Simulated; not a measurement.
# Ca5Mg: energies, forces and stress near the listed structure

How near equilibrium is the listed cell of Ca5Mg at this level of theory?

Computed with an electronic-structure code (DFT r2SCAN, scalar-relativistic, plane waves, PAW, unless a step's input says otherwise).

## (1) The structure to begin with

The structure is orthorhombic, space group Amm2 (No. 38). Conventional cell: a = 6.188 Å, b = 3.946 Å, c = 19.412 Å, α = 90.00°, β = 90.00°, γ = 90.00°. Around Ca (site symmetry mm2) lie 12 Ca at 3.81 to 3.95 Å. Ca (site symmetry mm2) has 8 Ca at 3.69 to 3.95 Å and 4 Mg at 3.78 Å as nearest neighbours. Around Ca (site symmetry mm2) lie 10 Ca at 3.69 to 3.95 Å and 2 Mg at 3.81 Å. Ca (site symmetry mm2) is surrounded by 2 Mg at 3.61 Å and 10 Ca at 3.76 to 4.11 Å. Ca (site symmetry mm2) is surrounded by 2 Mg at 3.66 Å and 10 Ca at 3.79 to 4.11 Å. Mg (site symmetry mm2) has 10 Ca at 3.61 to 3.81 Å and 2 Mg at 3.95 Å as nearest neighbours.

Structure file:

```
Ca Mg
1.0
     6.18760    0.00000    0.00000
     0.00000    1.97310    9.70607
     0.00000   -1.97310    9.70607
Ca Mg
5 1
Direct
  0.00000 0.00202 0.00202
  0.00000 0.67385 0.67385
  0.00000 0.33421 0.33421
  0.50000 0.87546 0.87546
  0.50000 0.56117 0.56117
  0.50000 0.21996 0.21996
```

The structure comes from the Materials Project (structure only).

## (2) Probe: one point at the start

input.yaml reads:

```yaml
crystal:
  lattice:
    - [6.18759913, 0.0, 0.0]
    - [0.0, 1.97309565, 9.70606595]
    - [0.0, -1.97309565, 9.70606595]
  atoms:
    - { symbol: Ca, position: [0.0, 0.00202363, 0.00202363] }
    - { symbol: Ca, position: [0.0, 0.6738467, 0.6738467] }
    - { symbol: Ca, position: [0.0, 0.33420538, 0.33420538] }
    - { symbol: Ca, position: [0.5, 0.87545921, 0.87545921] }
    - { symbol: Ca, position: [0.5, 0.56117303, 0.56117303] }
    - { symbol: Mg, position: [0.5, 0.21995955, 0.21995955] }
basis:
  ecutwfc: 500
kpoints:
  mp_grid: { grid: [4, 6, 6] }
hamiltonian:
  xc: r2scan
scf:
  occupations: { method: gaussian, width: 0.1 }
output:
  forces: true
  stress: true
  eigenvalues: true
```

Output:

```text
Warning: RAYON_NUM_THREADS=1 ignored (pool sized by the plan → 1); use --threads N
basis.fft_grid_basis auto: the FFT boxes are laid along the combinations [[1, 0, 0], [0, 1, -1], [0, 0, 1]] of the cell's own vectors, 6.188, 3.946 and 9.905 Å long. The dense box has 48×30×75 points. Along the cell's own vectors, as sized, it would have 48×75×75, 2.50 times as many. Of the 4 symmetry operations that the crystal satisfies within crystal.symmetry.tolerance (time reversal apart; of a slab, those that keep its plane) the dense box along the cell's own vectors carries 4, and the one as laid loses 2 of those. basis.fft_grid_basis: typed keeps the cell's own vectors: state it where this run's energies or levels are differenced outside the engine with another run's, or held beside a run that keeps those vectors.
Engine: dft, x86_64-unknown-linux-gnu
Pseudopotentials: kind: paw
Pseudopotential: Ca, paw, valence charge 10, recommended cutoff 500 eV (meta_gga), Ca.paw
Pseudopotential: Mg, paw, valence charge 10, recommended cutoff 500 eV (meta_gga), Mg.paw
Functional definition: r2SCAN
  parameter k0 = 0.174
  parameter k1 = 0.065
  parameter a1 = 4.9479
  exchange = r2scan_x(k0 = k0, k1 = k1, a1 = a1)
  correlation = r2scan_c
Crystal: 6 atoms, lattice volume = 236.997 Å³
Basis set: ecut = 500 eV, 6027 PW (Γ), FFT grids on a1, a2−a3, a3, exchange–correlation on 192×120×300 points (64 copies of the dense FFT grid, shifted against one another)
Bands: 36, of which v1, the nominal top of the filled ones, is band 30 counted from 1 (29 counted from 0)
Symmetry: 4 space group operations
Space group: Amm2 (ITA 38), of the structure as read, at distance tolerance 6.2e-5 Å
k-points: 39 of 144 (time reversal used)
Non-local potential: Ca, projectors of the file, l = 0: 3, l = 1: 2, l = 2: 2
Non-local potential: Mg, projectors of the file, l = 0: 3, l = 1: 2, l = 2: 1
PAW form: soft (Blöchl's): semilocal exchange-correlation on the pseudo side does not see the compensation charge
PAW frozen core: Ca, regenerated for the run's functional (the file was generated under x = pbe(κ = 0.804, μ = 0.2195149727645171), c = pbe(β = 0.06672455060314922))
PAW frozen core: Mg, regenerated for the run's functional (the file was generated under x = pbe(κ = 0.804, μ = 0.2195149727645171), c = pbe(β = 0.06672455060314922))
PAW one-centre angular grid: Ca, 302 points (default); XC on 160 Gauss nodes
PAW one-centre angular grid: Mg, 302 points (default); XC on 224 Gauss nodes
Initial density: superposition of atomic densities (neutral atoms: chi_scale 0, normalization atom), corrected by the library's trained network
Initial wavefunctions: pseudopotential atomic-orbital guess
Functional: x = r2scan, c = r2scan; τ floored in thin density (d = 2e-4 eV/Å³)
SCF iter   1: F=—  HF=-11034.529744 eV  |F-HF|=—  |Δ(HF+E_count)|=         —  Δρ=5.09e-3  dr2=1.23e-1  dr2_τ=6.17e-3  ethr=1.77e-3  ⟨swp⟩=11.4  Hψ=7149  notcnv=0
preconditioner: auto → Kerker (q_TF=auto, 2.170 Å⁻¹)  [metal: Δε(μ)=0.005 eV  Ē_g=2.486 eV  σ=0.100 eV  W_gap=0.03  n_scr=46 (ndim 8)  ℏωp=8.4 eV  f_vac=0.000  D(μ)=6.49/eV (n_scr^D=50)]
SCF iter   2: F=—  HF=-11034.625564 eV  |F-HF|=—  |Δ(HF+E_count)|=   9.58e-2  Δρ=2.62e-3  dr2=3.72e-2  dr2_τ=3.96e-4  ethr=2.05e-4  ⟨swp⟩=3.0  Hψ=3093  notcnv=0  defer=14
SCF iter   3: F=—  HF=-11034.622111 eV  |F-HF|=—  |Δ(HF+E_count)|=   3.45e-3  Δρ=7.34e-4  dr2=2.72e-3  dr2_τ=8.28e-5  ethr=6.20e-5  ⟨swp⟩=2.5  Hψ=1980  notcnv=0  defer=14
SCF iter   4: F=—  HF=-11034.622287 eV  |F-HF|=—  |Δ(HF+E_count)|=   1.76e-4  Δρ=2.29e-4  dr2=1.97e-4  dr2_τ=8.78e-6  ethr=4.53e-6  ⟨swp⟩=2.3  Hψ=2299  notcnv=0  defer=14
SCF iter   5: F=—  HF=-11034.622272 eV  |F-HF|=—  |Δ(HF+E_count)|=   1.54e-5  Δρ=4.66e-5  dr2=8.93e-6  dr2_τ=6.07e-7  ethr=3.28e-7  ⟨swp⟩=2.1  Hψ=2484  notcnv=0  defer=14
SCF iter   6: F=—  HF=-11034.622109 eV  |F-HF|=—  |Δ(HF+E_count)|=   1.62e-4  Δρ=9.86e-6  dr2=4.65e-7  dr2_τ=3.61e-8  ethr=1.49e-8  ⟨swp⟩=2.9  Hψ=2700  notcnv=0  defer=14
SCF iter   7: F=-11034.622109 eV  HF=-11034.622109 eV  |F-HF|=1.22e-8  |Δ(HF+E_count)|=   3.66e-8  Δρ=3.94e-6  dr2=7.84e-8  dr2_τ=2.41e-9  ethr=1.67e-10  ⟨swp⟩=9.4  Hψ=6519  notcnv=0
SCF 1 converged in 7 iterations: F = -11034.622109 eV  dr2 = 7.84e-8
SCF converged after 7 iterations
Free energy (F): -11034.622109 eV
Harris-Foulkes:  -11034.622109 eV  (|F-HF|=1.22e-8)
Internal energy: -11034.587531 eV  (E = F + TS)
E sigma→0 (E₀):  -11034.604820 eV
Entropy (-TS):   -0.034579 eV (-5.763 meV/atom)
Fermi energy:    4.937225 eV
--- Per-component energies (eV) ---
  E_band       = -1300.091801
  E_kinetic    = 1449.567187
  E_local      = -5980.783235  (includes V_loc(G=0)·N_el)
  E_nonlocal   = 412.000319
  E_hartree    = 2051.370815
  E_xc         = -700.228991
  E_vxc        = -993.814180  (∫ρ·V_xc dr)
  E_paw        = -4615.175867  (= ΣΔE_a)
  E_vpaw       = -350.180274  (= ΣTr[D̂ρ^β])
  E_aug_tail   = -0.000022  (compensation charges beyond the density's cutoff)
  E_vtau       = 60.379039  (kinetic-family band-sum trace: ∫τ·v_τ [+ j·A + Jᵃ·Aᵃ] dr)
  E_ewald      = -3650.208203
  E_core_change = -1.129535  (= ΣΔE_core)
  E_smearing   = -0.034579  (= −TS)
  E_closure    = 0.000000  (closes the sum)
  Σ components = -11034.622109   (vs F -11034.622109, Δ=0.00e0)
--- Forces (eV/Å), atoms counted from 1 ---
  atom   1  Ca     0.00000000     0.00000000     0.01318807
  atom   2  Ca     0.00000000     0.00000000     0.06008527
  atom   3  Ca     0.00000000     0.00000000    -0.03170951
  atom   4  Ca     0.00000000     0.00000000    -0.03553589
  atom   5  Ca     0.00000000     0.00000000     0.02981074
  atom   6  Mg     0.00000000     0.00000000    -0.03588973
  max |Σ_I F_I| component: 5.11e-5 eV/Å
--- Stress (GPa, compression-positive) ---
       -0.022698       0.000000       0.000000
        0.000000       0.073323       0.000000
        0.000000       0.000000      -0.301471
  P = ⅓ Tr σ = -0.0836 GPa (-0.836 kbar)
--- Band table (eV; the first three rows and the last of 39) ---
  k-point 0: bands = ["-74.1433", "-39.2511", "-39.2375", "-39.2268", "-38.8895", "-38.8520", "-38.8292", "-38.8163", "-38.7732", "-19.0438", "-19.0101", "-18.9940", "-18.9842", "-18.9521", "-18.9519", "-18.9331", "-18.9151", "-18.9098", "-18.8990", "-18.8954", "-18.8738", "-18.8538", "-18.8327", "-18.8259", "0.2395", "2.0085", "2.2078", "3.9741", "4.4030", "4.9505", "5.0507", "5.3477", "5.5010", "5.7670", "5.9224", "7.1038"]
  k-point 1: bands = ["-74.1433", "-39.2514", "-39.2375", "-39.2267", "-38.8883", "-38.8508", "-38.8278", "-38.8154", "-38.7725", "-19.0358", "-19.0079", "-18.9850", "-18.9844", "-18.9719", "-18.9538", "-18.9308", "-18.9236", "-18.9141", "-18.9061", "-18.8990", "-18.8903", "-18.8597", "-18.8432", "-18.8397", "0.5628", "2.1161", "2.6779", "4.2818", "4.5256", "5.0424", "5.1189", "5.4348", "5.5688", "5.6398", "5.9808", "6.8002"]
  k-point 2: bands = ["-74.1433", "-39.2520", "-39.2374", "-39.2267", "-38.8859", "-38.8485", "-38.8251", "-38.8135", "-38.7712", "-19.0179", "-19.0065", "-19.0022", "-18.9869", "-18.9781", "-18.9647", "-18.9440", "-18.9276", "-18.9245", "-18.9211", "-18.9084", "-18.9076", "-18.8720", "-18.8658", "-18.8583", "1.4844", "2.7126", "3.6649", "4.5339", "4.8287", "4.9539", "5.0189", "5.2463", "5.4234", "5.6721", "5.7455", "6.1804"]
  k-point 38: bands = ["-74.1433", "-39.2511", "-39.2375", "-39.2268", "-38.8886", "-38.8523", "-38.8276", "-38.8174", "-38.7743", "-19.0451", "-19.0080", "-18.9851", "-18.9541", "-18.9484", "-18.9470", "-18.9168", "-18.9166", "-18.9148", "-18.9013", "-18.8912", "-18.8772", "-18.8706", "-18.8673", "-18.8339", "1.2721", "1.9683", "2.1312", "2.1391", "4.3138", "4.5418", "4.9418", "5.0835", "6.5272", "6.5939", "6.7682", "6.8087"]
```

It took 62 s on 1 thread of an x86-64 CPU, shared host; peak memory 0.95 GiB.

From the probe: pressure -0.1 GPa, largest force 0.06 eV/Å, gap on this mesh none (metal). By this gap the next run takes a mesh of 6×10×10.

## (3) Reference: the cell as listed

Changes to input.yaml since step 2:

```diff
@@ -15,3 +15,3 @@
 kpoints:
-  mp_grid: { grid: [4, 6, 6] }
+  mp_grid: { grid: [6, 10, 10] }
 hamiltonian:
@@ -24 +24,2 @@
   eigenvalues: true
+  populations: true
```

Output:

```text
Warning: RAYON_NUM_THREADS=1 ignored (pool sized by the plan → 1); use --threads N
basis.fft_grid_basis auto: the FFT boxes are laid along the combinations [[1, 0, 0], [0, 1, -1], [0, 0, 1]] of the cell's own vectors, 6.188, 3.946 and 9.905 Å long. The dense box has 48×30×75 points. Along the cell's own vectors, as sized, it would have 48×75×75, 2.50 times as many. Of the 4 symmetry operations that the crystal satisfies within crystal.symmetry.tolerance (time reversal apart; of a slab, those that keep its plane) the dense box along the cell's own vectors carries 4, and the one as laid loses 2 of those. basis.fft_grid_basis: typed keeps the cell's own vectors: state it where this run's energies or levels are differenced outside the engine with another run's, or held beside a run that keeps those vectors.
[... 10 set-up lines as earlier in the session ...]
Crystal: 6 atoms, lattice volume = 236.997 Å³
Basis set: ecut = 500 eV, 6027 PW (Γ), FFT grids on a1, a2−a3, a3, exchange–correlation on 192×120×300 points (64 copies of the dense FFT grid, shifted against one another)
Bands: 36, of which v1, the nominal top of the filled ones, is band 30 counted from 1 (29 counted from 0)
[... 2 set-up lines as earlier in the session ...]
k-points: 124 of 600 (time reversal used)
[... 10 set-up lines as earlier in the session ...]
SCF iter   1: F=—  HF=-11034.545060 eV  |F-HF|=—  |Δ(HF+E_count)|=         —  Δρ=5.00e-3  dr2=8.35e-2  dr2_τ=6.19e-3  ethr=1.77e-3  ⟨swp⟩=10.6  Hψ=22277  notcnv=0
preconditioner: auto → Kerker (q_TF=auto, 2.170 Å⁻¹)  [metal: Δε(μ)=0.004 eV  Ē_g=2.488 eV  σ=0.100 eV  W_gap=0.02  n_scr=46 (ndim 8)  ℏωp=8.4 eV  f_vac=0.000  D(μ)=6.33/eV (n_scr^D=50)]
SCF iter   2: F=—  HF=-11034.643552 eV  |F-HF|=—  |Δ(HF+E_count)|=   9.85e-2  Δρ=2.58e-3  dr2=2.73e-2  dr2_τ=3.69e-4  ethr=1.39e-4  ⟨swp⟩=2.5  Hψ=9159  notcnv=0  defer=43
SCF iter   3: F=—  HF=-11034.640879 eV  |F-HF|=—  |Δ(HF+E_count)|=   2.67e-3  Δρ=7.37e-4  dr2=2.74e-3  dr2_τ=7.83e-5  ethr=4.56e-5  ⟨swp⟩=3.0  Hψ=8504  notcnv=0  defer=43
SCF iter   4: F=—  HF=-11034.640940 eV  |F-HF|=—  |Δ(HF+E_count)|=   6.07e-5  Δρ=1.75e-4  dr2=1.32e-4  dr2_τ=3.81e-6  ethr=4.57e-6  ⟨swp⟩=2.9  Hψ=7963  notcnv=0  defer=43
SCF iter   5: F=—  HF=-11034.640943 eV  |F-HF|=—  |Δ(HF+E_count)|=   3.11e-6  Δρ=3.86e-5  dr2=7.62e-6  dr2_τ=2.69e-7  ethr=2.20e-7  ⟨swp⟩=2.1  Hψ=5496  notcnv=0  defer=43
SCF iter   6: F=—  HF=-11034.640779 eV  |F-HF|=—  |Δ(HF+E_count)|=   1.64e-4  Δρ=1.12e-5  dr2=5.09e-7  dr2_τ=2.63e-8  ethr=1.27e-8  ⟨swp⟩=2.0  Hψ=8098  notcnv=0  defer=43
SCF iter   7: F=-11034.640779 eV  HF=-11034.640779 eV  |F-HF|=2.05e-8  |Δ(HF+E_count)|=   1.74e-8  Δρ=3.75e-6  dr2=7.60e-8  dr2_τ=2.40e-9  ethr=1.67e-10  ⟨swp⟩=9.2  Hψ=21614  notcnv=0
SCF 1 converged in 7 iterations: F = -11034.640779 eV  dr2 = 7.60e-8
SCF converged after 7 iterations
Free energy (F): -11034.640779 eV
Harris-Foulkes:  -11034.640779 eV  (|F-HF|=2.05e-8)
Internal energy: -11034.607654 eV  (E = F + TS)
E sigma→0 (E₀):  -11034.624216 eV
Entropy (-TS):   -0.033124 eV (-5.521 meV/atom)
Fermi energy:    4.947743 eV
--- Per-component energies (eV) ---
  E_band       = -1300.190125
  E_kinetic    = 1449.529528
  E_local      = -5980.687436  (includes V_loc(G=0)·N_el)
  E_nonlocal   = 412.002582
  E_hartree    = 2051.289693
  E_xc         = -700.229320
  E_vxc        = -993.811826  (∫ρ·V_xc dr)
  E_paw        = -4615.174942  (= ΣΔE_a)
  E_vpaw       = -350.179643  (= ΣTr[D̂ρ^β])
  E_aug_tail   = -0.000022  (compensation charges beyond the density's cutoff)
  E_vtau       = 60.377083  (kinetic-family band-sum trace: ∫τ·v_τ [+ j·A + Jᵃ·Aᵃ] dr)
  E_ewald      = -3650.208203
  E_core_change = -1.129535  (= ΣΔE_core)
  E_smearing   = -0.033124  (= −TS)
  E_closure    = 0.000000  (closes the sum)
  Σ components = -11034.640779   (vs F -11034.640779, Δ=0.00e0)
--- Forces (eV/Å), atoms counted from 1 ---
  atom   1  Ca     0.00000000     0.00000000    -0.00160374
  atom   2  Ca     0.00000000     0.00000000     0.03825413
  atom   3  Ca     0.00000000     0.00000000     0.00210780
  atom   4  Ca     0.00000000     0.00000000    -0.01175675
  atom   5  Ca     0.00000000     0.00000000     0.01443366
  atom   6  Mg     0.00000000     0.00000000    -0.04149347
  max |Σ_I F_I| component: 5.84e-5 eV/Å
--- Stress (GPa, compression-positive) ---
       -0.096757       0.000000       0.000000
        0.000000       0.069771       0.000000
        0.000000       0.000000      -0.203566
  P = ⅓ Tr σ = -0.0769 GPa (-0.769 kbar)
--- Band table (eV; the first three rows and the last of 124) ---
  k-point 0: bands = ["-74.1618", "-39.2690", "-39.2552", "-39.2466", "-38.8849", "-38.8667", "-38.8269", "-38.7971", "-38.7746", "-19.0380", "-19.0184", "-18.9930", "-18.9818", "-18.9487", "-18.9441", "-18.9400", "-18.9291", "-18.9071", "-18.8977", "-18.8828", "-18.8550", "-18.8473", "-18.8350", "-18.8254", "0.2331", "2.0131", "2.2072", "3.9734", "4.3892", "4.9642", "5.0551", "5.3469", "5.5007", "5.7651", "5.9246", "7.1084"]
  k-point 1: bands = ["-74.1618", "-39.2691", "-39.2552", "-39.2466", "-38.8845", "-38.8662", "-38.8263", "-38.7967", "-38.7743", "-19.0351", "-19.0175", "-18.9896", "-18.9814", "-18.9577", "-18.9447", "-18.9431", "-18.9271", "-18.9060", "-18.9032", "-18.8842", "-18.8617", "-18.8490", "-18.8376", "-18.8323", "0.3502", "2.0282", "2.4029", "4.0880", "4.4352", "4.9977", "5.0856", "5.3783", "5.5468", "5.6998", "5.9965", "6.9746"]
  k-point 2: bands = ["-74.1618", "-39.2695", "-39.2552", "-39.2466", "-38.8833", "-38.8651", "-38.8250", "-38.7957", "-38.7737", "-19.0275", "-19.0150", "-18.9819", "-18.9800", "-18.9757", "-18.9606", "-18.9401", "-18.9236", "-18.9176", "-18.9039", "-18.8882", "-18.8782", "-18.8556", "-18.8476", "-18.8452", "0.6954", "2.1978", "2.8479", "4.4063", "4.5637", "5.0915", "5.1359", "5.4721", "5.5181", "5.6132", "5.9111", "6.7112"]
  k-point 123: bands = ["-74.1618", "-39.2690", "-39.2552", "-39.2466", "-38.8837", "-38.8674", "-38.8254", "-38.7979", "-38.7757", "-19.0466", "-19.0049", "-18.9821", "-18.9538", "-18.9529", "-18.9438", "-18.9310", "-18.9186", "-18.9057", "-18.8923", "-18.8896", "-18.8692", "-18.8638", "-18.8584", "-18.8333", "1.2580", "1.9575", "2.1364", "2.1527", "4.3161", "4.5441", "4.9400", "5.0865", "6.5198", "6.5981", "6.7743", "6.8217"]
--- Löwdin populations: 6 sites ---
  site symbol       q [e]
     0     Ca      9.4797
     1     Ca      9.4149
     2     Ca      9.4822
     3     Ca      9.4253
     4     Ca      9.4339
     5     Mg      9.5692
  spilling = 0.053247 (of n_electrons = 60.000000)
```

Wall time 3.5 min (1 thread of an x86-64 CPU, shared host); peak memory 1.4 GiB.

Site by site:

| atom | Löwdin electrons |
| --- | --- |
| Ca1 | 9.48 |
| Ca2 | 9.41 |
| Ca3 | 9.48 |
| Ca4 | 9.43 |
| Ca5 | 9.43 |
| Mg6 | 9.57 |

The Löwdin counts miss 3.19 of the 60 electrons, which the atomic orbitals do not span, so they are no charges.

## (4) Results

```
step         case  energy (meV/atom)  pressure (GPa)  largest force (eV/Å)  gap on the mesh (eV)
      listed cell                  0            -0.1                  0.04                  0.00
```

Energies are counted from the listed cell, with the smearing taken to zero. A gap of 0.00 means none on the mesh at this level.

**Reading.** The listed cell carries -0.1 GPa and forces up to 0.04 eV/Å at this level, so it is close to this functional's equilibrium.
